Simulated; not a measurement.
# Li3Pb: a listed cell, distorted in several ways

How do energy, forces, pressure and gap of Li3Pb change under moves of single atoms, further strains and shifts, distortions that keep the symmetry, other functionals? Each case is one self-consistent run.

Program: an electronic-structure code. Level of theory: DFT PBE, scalar-relativistic, plane waves, PAW. These are calculated values, not measurements.

1 further run of the same task is left out (set aside as unsound or not needed).

### 1 The structure to begin with

Symmetry: Fm-3m, No. 225, cubic system. The conventional cell has a = 6.687 Å, b = 6.687 Å, c = 6.687 Å, α = 90.00°, β = 90.00°, γ = 90.00°. Li (site symmetry m-3m) has 8 Li at 2.90 Å as nearest neighbours. Li (site symmetry -43m) is surrounded by 4 Li at 2.90 Å and 4 Pb at 2.90 Å. Around Pb (site symmetry m-3m) lie 8 Li at 2.90 Å.

As a file:

```cif
data_structure
_symmetry_space_group_name_H-M 'P 1'
_symmetry_Int_Tables_number 1
_cell_length_a 4.7284
_cell_length_b 4.7284
_cell_length_c 4.7284
_cell_angle_alpha 60.000
_cell_angle_beta 60.000
_cell_angle_gamma 60.000
_cell_volume 74.75
loop_
_atom_site_label
_atom_site_type_symbol
_atom_site_fract_x
_atom_site_fract_y
_atom_site_fract_z
_atom_site_occupancy
Li1 Li 0.50000 0.50000 0.50000 1
Li2 Li 0.25000 0.25000 0.25000 1
Li3 Li 0.75000 0.75000 0.75000 1
Pb1 Pb 0.00000 0.00000 0.00000 1
```

The structure comes from the Crystallography Open Database.

### 2 A distortion of lower symmetry

Against the listed cell: strain xx, yy, zz, yz, xz, xy = -1.6, -1.6, -1.6, +4.0, +4.0, -4.0 %; atoms moved by 0.25 Å root mean square, at most 0.37 Å.

File input.yaml:

```yaml
crystal:
  lattice:
    - [0.0, 3.42347652, 3.42347652]
    - [3.42347652, 0.0, 3.42347652]
    - [3.15599652, 3.15599652, 0.26748]
  atoms:
    - { symbol: Li, position: [0.4681120207, 0.4681120207, 0.5956639379] }
    - { symbol: Li, position: [0.2439157641, 0.2439157641, 0.2682527078] }
    - { symbol: Li, position: [0.775649774, 0.775649774, 0.6730506781] }
    - { symbol: Pb, position: [0.0123224413, 0.0123224413, -0.0369673238] }
basis:
  ecutwfc: 420
kpoints:
  mp_grid: { grid: [12, 12, 10] }
hamiltonian:
  xc: pbe
scf:
  occupations: { method: gaussian, width: 0.1 }
output:
  forces: true
  stress: true
  eigenvalues: true
  populations: true
```

On the command line:

```console
$ dft run input.yaml --threads 1 --pin off --max-ram 1331MiB --backend cpu --events-out ev --progress --plain --runs-dir out
```

The program printed, shortened:

```text
Warning: crystal.symmetry: narrowed to the stabiliser of the k-point mesh — unitary ops 6 → 2; excluded 4 operations that carry a point of the 12×12×10 mesh (shift [0, 0, 0]) off the mesh (the run samples exactly the mesh kpoints.mp_grid names, as under crystal.symmetry.detect: false, and [...]
Warning: RAYON_NUM_THREADS=1 ignored (pool sized by the plan → 1); use --threads N
[...]
Pseudopotentials: kind: paw
Pseudopotential: Li, paw, valence charge 3, recommended cutoff 420 eV (normal), Li.paw
Pseudopotential: Pb, paw, valence charge 14, recommended cutoff 420 eV (normal), Pb.paw
Functional definition: PBE
[...]
Crystal: 4 atoms, lattice volume = 70.843 Å³
Basis set: ecut = 420 eV, 1373 PW (Γ), exchange–correlation on 72×72×60 points (8 copies of the dense FFT grid, shifted against one another)
Bands: 16, of which v1, the nominal top of the filled ones, is band 12 counted from 1 (11 counted from 0)
Symmetry: 2 space group operations
k-points: 398 of 1440 (time reversal used)
[...]
SCF iter   1: F=—  HF=-12521.166712 eV  |F-HF|=—  |Δ(HF+E_count)|=         —  Δρ=1.33e-3  dr2=1.86e-3  ethr=1.77e-3  ⟨swp⟩=6.1  Hψ=33598  notcnv=0
[...]
SCF iter   6: F=-12521.164908 eV  HF=-12521.164908 eV  |F-HF|=6.03e-9  |Δ(HF+E_count)|=   1.28e-7  Δρ=5.59e-6  dr2=2.95e-8  ethr=4.35e-10  ⟨swp⟩=4.4  Hψ=25818  notcnv=0
[...]
SCF converged after 6 iterations
Free energy (F): -12521.164908 eV
[...]
E sigma→0 (E₀):  -12521.160982 eV
Entropy (-TS):   -0.007853 eV (-1.963 meV/atom)
Fermi energy:    5.837137 eV
[...]
--- Forces (eV/Å), atoms counted from 1 ---
  atom   1  Li    -0.52749188    -0.52749188     0.52925558
  atom   2  Li    -0.37456818    -0.37456818     0.37919437
  atom   3  Li     0.68231116     0.68231116    -0.68545020
  atom   4  Pb     0.21971286     0.21971286    -0.22296307
[...]
--- Stress (GPa, compression-positive) ---
        4.289201       5.502008      -5.549913
        5.502008       4.289201      -5.549913
       -5.549913      -5.549913       4.304156
  P = ⅓ Tr σ = 4.2942 GPa (42.942 kbar)
--- Band table (eV; the first three rows and the last of 398) ---
  k-point 0: bands = ["-40.6565", "-40.2154", "-40.1305", "-10.5857", "-10.4941", "-10.4926", "-10.4219", "-10.4218", "-3.1767", "6.9186", "6.9198", "7.4758", "7.9782", "8.9561", "8.9562", "10.2128"]
[...]
--- Löwdin populations: 4 sites ---
  site symbol       q [e]
     0     Li      2.4276
     1     Li      2.4099
     2     Li      2.4022
     3     Pb     15.4992
  spilling = 0.011356 (of n_electrons = 23.000000)
```

It took 70 s on 1 thread of an Arm CPU, shared host; peak memory 0.71 GiB.

By site:

```csv
atom,Löwdin electrons
Li1,2.43
Li2,2.41
Li3,2.40
Pb4,15.50
```

The Löwdin counts miss 0.26 of the 23 electrons, which the atomic orbitals do not span, so they are no charges.

### 3 Variant: ecutwfc 25.7 Ry, mp_grid.grid [15, 15, 12], xc revpbe

Changes to input.yaml since step 2:

```diff
@@ -11,7 +11,7 @@
 basis:
-  ecutwfc: 420
+  ecutwfc: "25.7 Ry"
 kpoints:
-  mp_grid: { grid: [12, 12, 10] }
+  mp_grid: { grid: [15, 15, 12] }
 hamiltonian:
-  xc: pbe
+  xc: revpbe
 scf:
@@ -20,4 +20,3 @@
   forces: true
+  eigenvalues: true
   stress: true
-  eigenvalues: true
-  populations: true
```

On the command line:

```console
$ dft run input.yaml --threads 1 --pin off --max-ram 1331MiB --backend cpu --events-out ev --progress --plain --runs-dir out
```

The program printed, shortened:

```text
Warning: basis.ecutwfc = 349.6663132609458 eV is below the records' recommended 420 eV, and the density's cutoff is lower with it unless basis.ecutrho_ratio is high enough to keep the records' density cutoff: compare with a run at a higher cutoff
Warning: crystal.symmetry: narrowed to the stabiliser of the k-point mesh — unitary ops 6 → 2; excluded 4 operations that carry a point of the 15×15×12 mesh (shift [0, 0, 0]) off the mesh (the run samples exactly the mesh kpoints.mp_grid names, as under crystal.symmetry.detect: false, and [...]
Warning: RAYON_NUM_THREADS=1 ignored (pool sized by the plan → 1); use --threads N
[...]
[... 3 set-up lines as earlier in the session ...]
Functional definition: revPBE
[...]
Crystal: 4 atoms, lattice volume = 70.843 Å³
Basis set: ecut = 349.6663132609458 eV, 1061 PW (Γ), exchange–correlation on 60×60×60 points (8 copies of the dense FFT grid, shifted against one another)
Bands: 16, of which v1, the nominal top of the filled ones, is band 12 counted from 1 (11 counted from 0)
[... 1 set-up line as earlier in the session ...]
k-points: 728 of 2700 (time reversal used)
[...]
SCF iter   1: F=—  HF=-12533.602702 eV  |F-HF|=—  |Δ(HF+E_count)|=         —  Δρ=2.29e-3  dr2=3.76e-3  ethr=1.77e-3  ⟨swp⟩=5.9  Hψ=60308  notcnv=0
[...]
SCF iter   7: F=-12533.599681 eV  HF=-12533.599681 eV  |F-HF|=2.20e-10  |Δ(HF+E_count)|=   5.72e-9  Δρ=3.06e-6  dr2=7.20e-9  ethr=4.35e-10  ⟨swp⟩=5.3  Hψ=37869  notcnv=0
[...]
SCF converged after 7 iterations
Free energy (F): -12533.599681 eV
[...]
E sigma→0 (E₀):  -12533.596515 eV
Entropy (-TS):   -0.006333 eV (-1.583 meV/atom)
Fermi energy:    5.934651 eV
[...]
--- Forces (eV/Å), atoms counted from 1 ---
  atom   1  Li    -0.54666689    -0.54666689     0.54631672
  atom   2  Li    -0.39176437    -0.39176437     0.39048142
  atom   3  Li     0.70208910     0.70208910    -0.70123415
  atom   4  Pb     0.23633706     0.23633706    -0.23555893
[...]
--- Stress (GPa, compression-positive) ---
        5.453802       5.660669      -5.676306
        5.660669       5.453802      -5.676306
       -5.676306      -5.676306       5.447864
  P = ⅓ Tr σ = 5.4518 GPa (54.518 kbar)
--- Band table (eV; the first three rows and the last of 728) ---
  k-point 0: bands = ["-40.7275", "-40.2747", "-40.1889", "-10.5312", "-10.4397", "-10.4397", "-10.3699", "-10.3699", "-3.0919", "7.0038", "7.0039", "7.5735", "8.0814", "9.0608", "9.0609", "10.3472"]
[...]
```

It took 67 s on 1 thread of an Arm CPU, shared host; peak memory 0.88 GiB.

```csv
run,ending,energy change,pressure (GPa),gap (eV),force (eV/Å),cycles,time
step 2,converged,-,4.3,0.00,1.18,6,70 s
variant,converged,not comparable,5.5,0.00,1.22,7,67 s
```

After a change of functional the difference of the totals has no physical meaning; the pressure goes from 4.3 to 5.5 GPa and the largest force goes from 1.18 to 1.22 eV/Å. The cutoff and k-point mesh changed too. The cutoff is under what these potentials recommend, as the log warns, so basis error is mixed in.

### 4 One atom moved

What differs from the listed cell: atom 1 (Li) moved by 0.23 Å.

File input.yaml:

```yaml
crystal:
  lattice:
    - [0.0, 3.3435, 3.3435]
    - [3.3435, 0.0, 3.3435]
    - [3.3435, 3.3435, 0.0]
  atoms:
    - { symbol: Li, position: [0.5336473755, 0.5336473755, 0.4663526245] }
    - { symbol: Li, position: [0.25, 0.25, 0.25] }
    - { symbol: Li, position: [0.75, 0.75, 0.75] }
    - { symbol: Pb, position: [0.0, 0.0, 0.0] }
basis:
  ecutwfc: 420
kpoints:
  mp_grid: { grid: [10, 10, 10] }
hamiltonian:
  xc: pbe
scf:
  occupations: { method: gaussian, width: 0.1 }
output:
  forces: true
  stress: true
  eigenvalues: true
```

On the command line:

```console
$ dft run input.yaml --threads 1 --pin off --max-ram 1331MiB --backend cpu --events-out ev --progress --plain --runs-dir out
```

The program printed, shortened:

```text
Warning: RAYON_NUM_THREADS=1 ignored (pool sized by the plan → 1); use --threads N
[...]
[... 4 set-up lines as earlier in the session ...]
[...]
Crystal: 4 atoms, lattice volume = 74.754 Å³
Basis set: ecut = 420 eV, 1459 PW (Γ), exchange–correlation on 64×64×64 points (8 copies of the dense FFT grid, shifted against one another)
Bands: 16, of which v1, the nominal top of the filled ones, is band 12 counted from 1 (11 counted from 0)
Symmetry: 8 space group operations
Space group: I4mm (ITA 107), of the structure as read, at distance tolerance 4.2e-5 Å
k-points: 102 of 1000 (time reversal used)
[...]
SCF converged after 6 iterations
Free energy (F): -12521.753155 eV
[...]
E sigma→0 (E₀):  -12521.749811 eV
Entropy (-TS):   -0.006688 eV (-1.672 meV/atom)
Fermi energy:    5.358599 eV
[...]
--- Forces (eV/Å), atoms counted from 1 ---
  atom   1  Li     0.00000000     0.00000000    -0.35149644
  atom   2  Li     0.00000000     0.00000000     0.14027842
  atom   3  Li     0.00000000     0.00000000     0.14027842
  atom   4  Pb     0.00000000     0.00000000     0.07082711
[...]
--- Stress (GPa, compression-positive) ---
        0.237059       0.000000       0.000000
        0.000000       0.237059       0.000000
        0.000000       0.000000       0.396954
  P = ⅓ Tr σ = 0.2904 GPa (2.904 kbar)
--- Band table (eV; the first three rows and the last of 102) ---
  k-point 0: bands = ["-41.0934", "-40.6233", "-40.6169", "-10.8690", "-10.8684", "-10.8684", "-10.8311", "-10.8301", "-3.4298", "6.6545", "6.6986", "6.6986", "7.7161", "8.7943", "8.7943", "8.8947"]
[...]
```

It took 14 s on 1 thread of an Arm CPU, shared host; peak memory 0.42 GiB.

(Continued in part 2 of 2.)
